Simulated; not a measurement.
# CaZn2P2: which structure is lowest, part 4 of 4

Aim: relax 2 candidate structures of CaZn2P2 by the same steps and rank them by energy.

DFT PBE, scalar-relativistic, plane waves, PAW. Earlier steps stand in the parts before.

**8. The relaxation (candidate B)**

A COD entry behind a cell of this session may itself be a prediction, so a difference from it is no test against experiment.

input.yaml reads:

```yaml
crystal:
  lattice:
    - [-2.2637434925, 2.2637434925, 4.5750361299]
    - [2.2637434925, -2.2637434925, 4.5750361299]
    - [2.2637434925, 2.2637434925, -4.5750361299]
  atoms:
    - { symbol: Ca, position: [0.0, 0.0, 0.0] }
    - { symbol: Zn, position: [0.3656006604, 0.3656006604, 0.0] }
    - { symbol: Zn, position: [0.6343993396, 0.6343993396, 0.0] }
    - { symbol: P, position: [0.25, 0.75, 0.5] }
    - { symbol: P, position: [0.75, 0.25, 0.5] }
basis:
  ecutwfc: 420
kpoints:
  mp_grid: { grid: [12, 12, 12] }
hamiltonian:
  xc: pbe
scf:
  occupations: { method: gaussian, width: 0.1 }
output:
  forces: true
  stress: true
  eigenvalues: true
relax:
  adjacent_minimum: "off"
  f_tol: 0.01
  max_steps: 80
  cell: { stress_tol: 0.05 }
```

The run is started by

```
> dft run input.yaml --threads 1 --pin off --max-ram 2560MiB --backend cpu --events-out ev --progress --plain --runs-dir out
```

The program printed:

```text
Warning: RAYON_NUM_THREADS=1 ignored (pool sized by the plan → 1); use --threads N
Engine: dft, aarch64-unknown-linux-gnu
Pseudopotentials: kind: paw
Pseudopotential: Ca, paw, valence charge 10, recommended cutoff 420 eV (normal), Ca.paw
Pseudopotential: Zn, paw, valence charge 12, recommended cutoff 420 eV (normal), Zn.paw
Pseudopotential: P, paw, valence charge 5, recommended cutoff 420 eV (normal), P.paw
Functional definition: PBE
  parameter kappa = 0.804
  parameter beta = 0.06672455060314922
  exchange = pbe_x(kappa = kappa, mu = beta*pi^2/3)
  correlation = pbe_c(beta = beta)
Crystal: 5 atoms, lattice volume = 93.780 Å³
Basis set: ecut = 420 eV, 1847 PW (Γ), exchange–correlation on 80×80×80 points (8 copies of the dense FFT grid, shifted against one another)
Bands: 27, of which v1, the nominal top of the filled ones, is band 22 counted from 1 (21 counted from 0)
Symmetry: 16 space group operations
Space group: I4/mmm (ITA 139), of the structure as read, at distance tolerance 4.5e-5 Å
k-points: 163 of 1728
Non-local potential: Ca, projectors of the file, l = 0: 3, l = 1: 2, l = 2: 2
Non-local potential: Zn, projectors of the file, l = 0: 2, l = 1: 2, l = 2: 3, l = 3: 1
Non-local potential: P, projectors of the file, l = 0: 2, l = 1: 2, l = 2: 2
PAW form: soft (Blöchl's): semilocal exchange-correlation on the pseudo side does not see the compensation charge
PAW one-centre angular grid: Ca, 110 points (default); XC on 64 Gauss nodes
PAW one-centre angular grid: Zn, 590 points (default); XC on 64 Gauss nodes
PAW one-centre angular grid: P, 110 points (default); XC on 64 Gauss nodes
Initial density: superposition of atomic densities (neutral atoms: chi_scale 0, normalization atom), corrected by the library's trained network
Initial wavefunctions: pseudopotential atomic-orbital guess
Functional: x = pbe(κ = 0.804, μ = 0.2195149727645171), c = pbe(β = 0.06672455060314922)
SCF iter   1: F=—  HF=-9968.016537 eV  |F-HF|=—  |Δ(HF+E_count)|=         —  Δρ=1.79e-3  dr2=3.96e-3  ethr=1.77e-3  ⟨swp⟩=8.6  Hψ=24156  notcnv=0
preconditioner: auto → Kerker (q_TF=auto, 2.405 Å⁻¹)  [metal: Δε(μ)=0.034 eV  Ē_g=10.876 eV  σ=0.100 eV  W_gap=0.19  n_scr=22 (ndim 8)  ℏωp=24.9 eV  f_vac=0.000  D(μ)=1.57/eV (n_scr^D=10)]
SCF iter   2: F=—  HF=-9968.015924 eV  |F-HF|=—  |Δ(HF+E_count)|=   6.13e-4  Δρ=1.12e-3  dr2=1.84e-3  ethr=9.01e-6  ⟨swp⟩=2.4  Hψ=8164  notcnv=0  defer=3
SCF iter   3: F=—  HF=-9968.015793 eV  |F-HF|=—  |Δ(HF+E_count)|=   1.31e-4  Δρ=5.52e-4  dr2=1.38e-4  ethr=4.19e-6  ⟨swp⟩=2.0  Hψ=7185  notcnv=0  defer=4
SCF iter   4: F=—  HF=-9968.015712 eV  |F-HF|=—  |Δ(HF+E_count)|=   8.14e-5  Δρ=1.72e-4  dr2=3.20e-5  ethr=3.14e-7  ⟨swp⟩=2.0  Hψ=7062  notcnv=0  defer=3
SCF iter   5: F=—  HF=-9968.015706 eV  |F-HF|=—  |Δ(HF+E_count)|=   5.99e-6  Δρ=6.02e-5  dr2=6.06e-6  ethr=7.27e-8  ⟨swp⟩=2.0  Hψ=6931  notcnv=0  defer=3
SCF iter   6: F=—  HF=-9968.015706 eV  |F-HF|=—  |Δ(HF+E_count)|=   8.20e-8  Δρ=1.71e-5  dr2=4.19e-7  ethr=1.38e-8  ⟨swp⟩=2.9  Hψ=7504  notcnv=0  defer=3
SCF iter   7: F=-9968.015706 eV  HF=-9968.015706 eV  |F-HF|=1.42e-8  |Δ(HF+E_count)|=   2.32e-9  Δρ=4.63e-6  dr2=3.50e-8  ethr=2.27e-10  ⟨swp⟩=8.8  Hψ=21417  notcnv=0
SCF 1 converged in 7 iterations: F = -9968.015706 eV  dr2 = 3.50e-8
relax step   1: F+E_penalty+E_count = -9968.01570550 eV  Δ(F+E_penalty+E_count) = +0.000e0 eV  max|allowed force component| = 2.120e-2 eV/Å  Δτ_max = 0.0000 Å  P = +0.055 GPa  Ω = 93.780 Å³  (7 SCF iters, dr2 threshold 1.00e-7 eV, accepted)
Crystal: 5 atoms, lattice volume = 93.828 Å³
Initial density: handed on by an earlier stage of this run
Initial wavefunctions: those handed on with the density
iter 1 solved again at ethr=1.30e-8 eV; its pass at ethr=3.10e-3 eV (dr2=5.73e-6 eV) is discarded
SCF iter   1: F=—  HF=-9968.015745 eV  |F-HF|=—  |Δ(HF+E_count)|=         —  Δρ=6.90e-5  dr2=6.31e-6  ethr=1.30e-8  ⟨swp⟩=3.0  Hψ=25083  notcnv=0
preconditioner: auto → Kerker (q_TF=auto, 2.405 Å⁻¹)  [metal: Δε(μ)=0.036 eV  Ē_g=10.883 eV  σ=0.100 eV  W_gap=0.20  n_scr=22 (ndim 8)  ℏωp=24.8 eV  f_vac=0.000  D(μ)=1.57/eV (n_scr^D=10)]
SCF iter   2: F=—  HF=-9968.015743 eV  |F-HF|=—  |Δ(HF+E_count)|=   2.06e-6  Δρ=3.31e-5  dr2=1.88e-6  ethr=1.30e-8  ⟨swp⟩=2.0  Hψ=6732  notcnv=0
SCF iter   3: F=—  HF=-9968.015743 eV  |F-HF|=—  |Δ(HF+E_count)|=   3.65e-7  Δρ=2.55e-5  dr2=9.25e-7  ethr=4.28e-9  ⟨swp⟩=2.0  Hψ=6398  notcnv=0
SCF iter   4: F=—  HF=-9968.015742 eV  |F-HF|=—  |Δ(HF+E_count)|=   2.72e-7  Δρ=7.36e-6  dr2=4.05e-8  ethr=2.10e-9  ⟨swp⟩=2.0  Hψ=7014  notcnv=0
SCF iter   5: F=-9968.015742 eV  HF=-9968.015742 eV  |F-HF|=1.51e-10  |Δ(HF+E_count)|=  3.66e-10  Δρ=1.19e-6  dr2=1.79e-9  ethr=6.38e-11  ⟨swp⟩=5.9  Hψ=18905  notcnv=0
SCF 2 converged in 5 iterations: F = -9968.015742 eV  dr2 = 1.79e-9
relax step   2: F+E_penalty+E_count = -9968.01574231 eV  Δ(F+E_penalty+E_count) = -3.680e-5 eV  max|allowed force component| = 1.256e-2 eV/Å  Δτ_max = 0.0013 Å  P = +0.018 GPa  Ω = 93.828 Å³  energy of the carried Pulay correction = -1.552e-5 eV  (5 SCF iters, dr2 threshold 2.81e-8 eV, accepted)
Crystal: 5 atoms, lattice volume = 93.840 Å³
iter 1 solved again at ethr=1.59e-8 eV; its pass at ethr=3.10e-3 eV (dr2=6.97e-6 eV) is discarded
SCF iter   1: F=—  HF=-9968.015763 eV  |F-HF|=—  |Δ(HF+E_count)|=         —  Δρ=7.03e-5  dr2=6.95e-6  ethr=1.59e-8  ⟨swp⟩=3.0  Hψ=25136  notcnv=0
preconditioner: auto → Kerker (q_TF=auto, 2.405 Å⁻¹)  [metal: Δε(μ)=0.024 eV  Ē_g=10.881 eV  σ=0.100 eV  W_gap=0.14  n_scr=22 (ndim 8)  ℏωp=24.8 eV  f_vac=0.000  D(μ)=1.58/eV (n_scr^D=10)]
SCF iter   2: F=—  HF=-9968.015761 eV  |F-HF|=—  |Δ(HF+E_count)|=   2.00e-6  Δρ=4.23e-5  dr2=2.77e-6  ethr=1.58e-8  ⟨swp⟩=1.1  Hψ=4425  notcnv=0
SCF iter   3: F=—  HF=-9968.015761 eV  |F-HF|=—  |Δ(HF+E_count)|=   3.03e-7  Δρ=3.11e-5  dr2=6.81e-7  ethr=6.30e-9  ⟨swp⟩=2.0  Hψ=6912  notcnv=0
SCF iter   4: F=—  HF=-9968.015760 eV  |F-HF|=—  |Δ(HF+E_count)|=   3.45e-7  Δρ=6.81e-6  dr2=5.21e-8  ethr=1.55e-9  ⟨swp⟩=2.0  Hψ=6977  notcnv=0
SCF iter   5: F=-9968.015760 eV  HF=-9968.015760 eV  |F-HF|=3.20e-9  |Δ(HF+E_count)|=   3.24e-9  Δρ=2.58e-6  dr2=5.96e-9  ethr=2.24e-11  ⟨swp⟩=4.3  Hψ=20986  notcnv=0
SCF 3 converged in 5 iterations: F = -9968.015760 eV  dr2 = 5.96e-9
relax step   3: F+E_penalty+E_count = -9968.01576039 eV  Δ(F+E_penalty+E_count) = -1.808e-5 eV  max|allowed force component| = 1.127e-3 eV/Å  Δτ_max = 0.0019 Å  P = +0.006 GPa  Ω = 93.840 Å³  energy of the carried Pulay correction = -1.909e-5 eV  (5 SCF iters, dr2 threshold 9.87e-9 eV, accepted)
Initial wavefunctions: pseudopotential atomic-orbital guess (no wavefunctions were taken with the density)
iter 1 solved again at ethr=1.11e-7 eV; its pass at ethr=3.10e-3 eV (dr2=4.87e-5 eV) is discarded
SCF iter   1: F=—  HF=-9968.015774 eV  |F-HF|=—  |Δ(HF+E_count)|=         —  Δρ=2.29e-5  dr2=1.63e-8  ethr=1.11e-7  ⟨swp⟩=4.2  Hψ=36370  notcnv=0
eigensolver tolerance schedule: the retry pair's looser diagonalisation over-reported the residual by 2993.90 of it (diagonalisation noise at 0.12 of the residual, at the tolerance the schedule requests for it); recorded, not acted on — ethr = c·dr2/N_el stays at c = 1.0e-1
preconditioner: auto → Kerker (q_TF=auto, 2.405 Å⁻¹)  [metal: Δε(μ)=0.026 eV  Ē_g=10.881 eV  σ=0.100 eV  W_gap=0.14  n_scr=22 (ndim 8)  ℏωp=24.8 eV  f_vac=0.000  D(μ)=1.58/eV (n_scr^D=10)]
SCF iter   2: F=—  HF=-9968.015777 eV  |F-HF|=—  |Δ(HF+E_count)|=   2.58e-6  Δρ=1.17e-5  dr2=5.45e-9  ethr=3.69e-11  ⟨swp⟩=3.2  Hψ=9249  notcnv=0
SCF iter   3: F=—  HF=-9968.015778 eV  |F-HF|=—  |Δ(HF+E_count)|=   8.81e-7  Δρ=5.05e-6  dr2=1.37e-9  ethr=1.24e-11  ⟨swp⟩=2.0  Hψ=6513  notcnv=0
SCF iter   4: F=—  HF=-9968.015778 eV  |F-HF|=—  |Δ(HF+E_count)|=   2.01e-7  Δρ=5.11e-7  dr2=1.93e-10  ethr=3.11e-12  ⟨swp⟩=2.0  Hψ=7040  notcnv=0
SCF iter   5: F=-9968.015778 eV  HF=-9968.015778 eV  |F-HF|=4.91e-11  |Δ(HF+E_count)|=   1.13e-9  Δρ=1.87e-7  dr2=4.00e-11  ethr=1.00e-12  ⟨swp⟩=7.0  Hψ=20401  notcnv=0
SCF 4 converged in 5 iterations: F = -9968.015778 eV  dr2 = 4.00e-11
relax step   4: F+E_penalty+E_count = -9968.01577809 eV  Δ(F+E_penalty+E_count) = -1.770e-5 eV  max|allowed force component| = 1.119e-3 eV/Å  Δτ_max = 0.0000 Å  P = +0.006 GPa  Ω = 93.840 Å³  stress off target by 1.01e-2 GPa  SCF on the basis re-selected at this cell (its energy is not comparable with the rows above)  (5 SCF iters)
basis re-selected at this cell: Δ(F+E_penalty+E_count) = -1.770e-5 eV, ΔP = +0.000 GPa vs the last step (what re-selecting the basis moved, of the pressure what is left beyond the Pulay correction that the steps carried, after the strain that the cell walked since its last selection, with what the two solves' SCF thresholds leave and, on support functions, any second-order correction that the steps lacked; it is no measure of the basis error at this ecutwfc). This SCF's stress stands 1.01e-2 GPa from its target on what of the cell is left free (relax.cell.stress_tol is 5.00e-2 GPa) and its largest allowed force component is 1.12e-3 eV/Å (relax.f_tol is 1.00e-2 eV/Å): within both
SCF converged after 5 iterations
Free energy (F): -9968.015778 eV
Harris-Foulkes:  -9968.015778 eV  (|F-HF|=4.91e-11)
Internal energy: -9968.007894 eV  (E = F + TS)
E sigma→0 (E₀):  -9968.011836 eV
Entropy (-TS):   -0.007884 eV (-1.577 meV/atom)
Fermi energy:    8.953359 eV
--- Per-component energies (eV) ---
  E_band       = -47.118296
  E_kinetic    = 679.092649
  E_local      = -4459.528981  (includes V_loc(G=0)·N_el)
  E_nonlocal   = 1351.198008
  E_hartree    = 1820.518365
  E_xc         = -536.173300
  E_vxc        = -398.755115  (∫ρ·V_xc dr)
  E_paw        = -5644.938795  (= ΣΔE_a)
  E_vpaw       = -860.161134  (= ΣTr[D̂ρ^β])
  E_aug_tail   = -0.000728  (compensation charges beyond the density's cutoff)
  E_ewald      = -3178.175112
  E_smearing   = -0.007884  (= −TS)
  E_closure    = -0.000000  (closes the sum)
  Σ components = -9968.015778   (vs F -9968.015778, Δ=0.00e0)
--- Forces (eV/Å), atoms counted from 1 ---
  atom   1  Ca     0.00000000     0.00000000    -0.00000000
  atom   2  Zn     0.00000000     0.00000000    -0.00111889
  atom   3  Zn    -0.00000000     0.00000000     0.00111889
  atom   4  P     -0.00000000     0.00000000     0.00000000
  atom   5  P      0.00000000     0.00000000    -0.00000000
  max |Σ_I F_I| component: 2.43e-17 eV/Å
--- Stress (GPa, compression-positive) ---
        0.004029       0.000000       0.000000
        0.000000       0.004029      -0.000000
        0.000000      -0.000000       0.010063
  P = ⅓ Tr σ = 0.0060 GPa (0.060 kbar)
--- Band table (eV; the first three rows and the last of 163) ---
  k-point 0: bands = ["-32.4411", "-13.4512", "-13.4443", "-13.4443", "-3.4739", "-0.3537", "1.3698", "1.4999", "1.5437", "1.5437", "1.5670", "1.5670", "1.6750", "1.7563", "1.8642", "2.8873", "5.1033", "5.1033", "5.3698", "6.1654", "7.5219", "8.8589", "8.8589", "9.0067", "11.5423", "11.5423", "11.5620"]
  k-point 1: bands = ["-32.4410", "-13.4511", "-13.4459", "-13.4455", "-3.3883", "-0.4548", "1.3678", "1.4939", "1.5299", "1.5573", "1.5616", "1.5785", "1.6816", "1.7730", "1.8676", "2.7755", "4.6883", "5.4628", "5.6750", "6.1644", "7.2448", "8.1317", "9.1285", "9.2977", "11.0907", "11.6676", "11.8885"]
  k-point 2: bands = ["-32.4408", "-13.4507", "-13.4500", "-13.4485", "-3.1370", "-0.7079", "1.3605", "1.4906", "1.4985", "1.5501", "1.5813", "1.6041", "1.6959", "1.8145", "1.8790", "2.5793", "4.1495", "5.8361", "5.9605", "6.3567", "6.7487", "7.2123", "9.5976", "10.0666", "10.4243", "12.0037", "12.1254"]
  k-point 162: bands = ["-32.4410", "-13.4634", "-13.4456", "-13.4456", "-3.1220", "-0.5163", "1.2519", "1.3293", "1.3293", "1.6218", "1.7553", "1.7873", "1.8928", "1.8928", "2.0873", "2.3663", "2.8467", "4.8051", "4.8051", "8.0689", "8.9849", "9.2788", "9.2788", "11.1905", "11.1905", "11.3679", "11.5015"]
--- Relaxed structure (3 steps of the walk, 3 accepted, 1 SCFs on fresh bases) ---
  F+E_penalty+E_count = -9968.01577809 eV   max|allowed force component| = 1.119e-3 eV/Å   (the final SCF, on the basis selected at the relaxed cell)
  cell:  # Å, volume = 93.8397 Å³
    - [-2.2633083064277733, 2.2633083064277733, 4.5797217205418805]
    - [2.2633083064277733, -2.2633083064277733, 4.5797217205418805]
    - [2.2633083064277733, 2.2633083064277733, -4.5797217205418805]
  atoms:
    - { symbol: Ca, position: [9.479288396432416e-21, 9.479288396432459e-21, 2.3927967044566117e-35] }
    - { symbol: Zn, position: [0.3659476105121903, 0.3659476105121903, 7.702729631393157e-36] }
    - { symbol: Zn, position: [0.6340523894878097, 0.6340523894878097, 1.918945416933998e-35] }
    - { symbol: P, position: [0.25, 0.7500000000000002, 0.5000000000000001] }
    - { symbol: P, position: [0.7500000000000002, 0.25, 0.5000000000000001] }
```

Wall time 1.9 min (1 thread of Arm Neoverse V1, shared host); peak memory 0.62 GiB.

The steps of the relaxation:

| step | energy from step 1 (eV/cell) | largest force component (eV/Å) | pressure (GPa) | volume (Å³) |
| --- | --- | --- | --- | --- |
| 1 | 0.0000 | 0.0212 | 0.05 | 93.78 |
| 2 | 0.0000 | 0.0126 | 0.02 | 93.83 |
| 3 | -0.0001 | 0.0011 | 0.01 | 93.84 |
| 4 | -0.0001 | 0.0011 | 0.01 | 93.84 |

Step 1 is the start. Step 4 repeats the geometry before it on a plane-wave basis chosen anew for that cell, so its energy need not be comparable with the rows above.

Lengths and angles in the start's conventional setting:

|  | before | after | change |
| --- | --- | --- | --- |
| a (Å) | 4.527 | 4.527 | 0.0 % |
| b (Å) | 4.527 | 4.527 | 0.0 % |
| c (Å) | 9.150 | 9.159 | +0.1 % |
| volume (Å³/atom) | 18.76 | 18.77 | +0.1 % |
| shortest distance (Å) | 2.460 | 2.456 | -0.2 % |
| space group (0.01 Å) | I4/mmm | I4/mmm | same |

The run keeps the 16 symmetry operations of the start, so it could not have lowered the symmetry.

**9. Changing settings: mixing.algorithm broyden, mixing.beta 0.5, mixing.ndim 16**

input.yaml reads:

```yaml
crystal:
  lattice:
    - [-2.2633083064, 2.2633083064, 4.5797217205]
    - [2.2633083064, -2.2633083064, 4.5797217205]
    - [2.2633083064, 2.2633083064, -4.5797217205]
  atoms:
    - { symbol: Ca, position: [0.0, 0.0, 0.0] }
    - { symbol: Zn, position: [0.3659476105, 0.3659476105, 0.0] }
    - { symbol: Zn, position: [0.6340523895, 0.6340523895, 0.0] }
    - { symbol: P, position: [0.25, 0.75, 0.5] }
    - { symbol: P, position: [0.75, 0.25, 0.5] }
basis:
  ecutwfc: 420
kpoints:
  mp_grid: { grid: [12, 12, 12] }
hamiltonian:
  xc: pbe
scf:
  occupations: { method: gaussian, width: 0.1 }
  mixing: { algorithm: broyden, beta: 0.5, ndim: 16 }
output:
  forces: true
  eigenvalues: true
  stress: true
```

The run is started by

```
> dft run input.yaml --threads 1 --pin off --max-ram 2560MiB --backend cpu --events-out ev --progress --plain --runs-dir out
```

The program printed (excerpt; [...] marks lines left out):

```text
Warning: RAYON_NUM_THREADS=1 ignored (pool sized by the plan → 1); use --threads N
[...]
Pseudopotentials: kind: paw
Pseudopotential: Ca, paw, valence charge 10, recommended cutoff 420 eV (normal), Ca.paw
Pseudopotential: Zn, paw, valence charge 12, recommended cutoff 420 eV (normal), Zn.paw
Pseudopotential: P, paw, valence charge 5, recommended cutoff 420 eV (normal), P.paw
Functional definition: PBE
[...]
Crystal: 5 atoms, lattice volume = 93.840 Å³
[...]
  atom   2  Zn    -0.00000000    -0.00000000    -0.00113533
  atom   3  Zn     0.00000000    -0.00000000     0.00113533
  atom   4  P      0.00000000     0.00000000     0.00000000
  atom   5  P      0.00000000     0.00000000     0.00000000
[...]
--- Stress (GPa, compression-positive) ---
        0.004285       0.000000      -0.000000
        0.000000       0.004285      -0.000000
        0.000000       0.000000       0.010228
  P = ⅓ Tr σ = 0.0063 GPa (0.063 kbar)
--- Band table (eV; the first three rows and the last of 163) ---
[... band rows left out ...]
[...]
```

Wall time 28 s (1 thread of Arm Neoverse V1, shared host); peak memory 0.58 GiB.

| run | ending | energy change | pressure (GPa) | gap (eV) | force (eV/Å) | cycles | time |
| --- | --- | --- | --- | --- | --- | --- | --- |
| step 8 | converged | 0 | 0.0 | 0.00 | 0.00 | - | 1.9 min |
| variant | converged | 0.0 meV/atom | 0.0 | 0.00 | 0.00 | 7 | 28 s |

Same state: the changed mixing leaves the energy within 0.5 meV/atom.

**10. Ranking**

This closing draws on all 4 parts.

Formation energies count from the elements, computed with the same settings in runs not shown here.

```
candidate                                                 start  space group at the end  atoms  volume (Å³/atom)  energy above the lowest (meV/atom)  gap on the mesh (eV)  formation energy (eV/atom)
        A  structure reported for this formula (P-3m1, No. 164)                   P-3m1      5             19.34                                 0.0                  0.87                      -0.722
        B                       CaSi2Ni2 type (I4/mmm, No. 139)                  I4/mmm      5             18.77                               373.5                  0.00                      -0.348
```

What this shows: The lowest is A, in P-3m1; B follows 373 meV/atom higher. The ranking holds among these candidates alone. With -0.72 eV/atom the lowest lies under the elements, which doesn't yet make it stable against other compounds of them.

These are semilocal Kohn-Sham gaps, which aren't the measured quantity. Such gaps usually fall short of the measured ones.
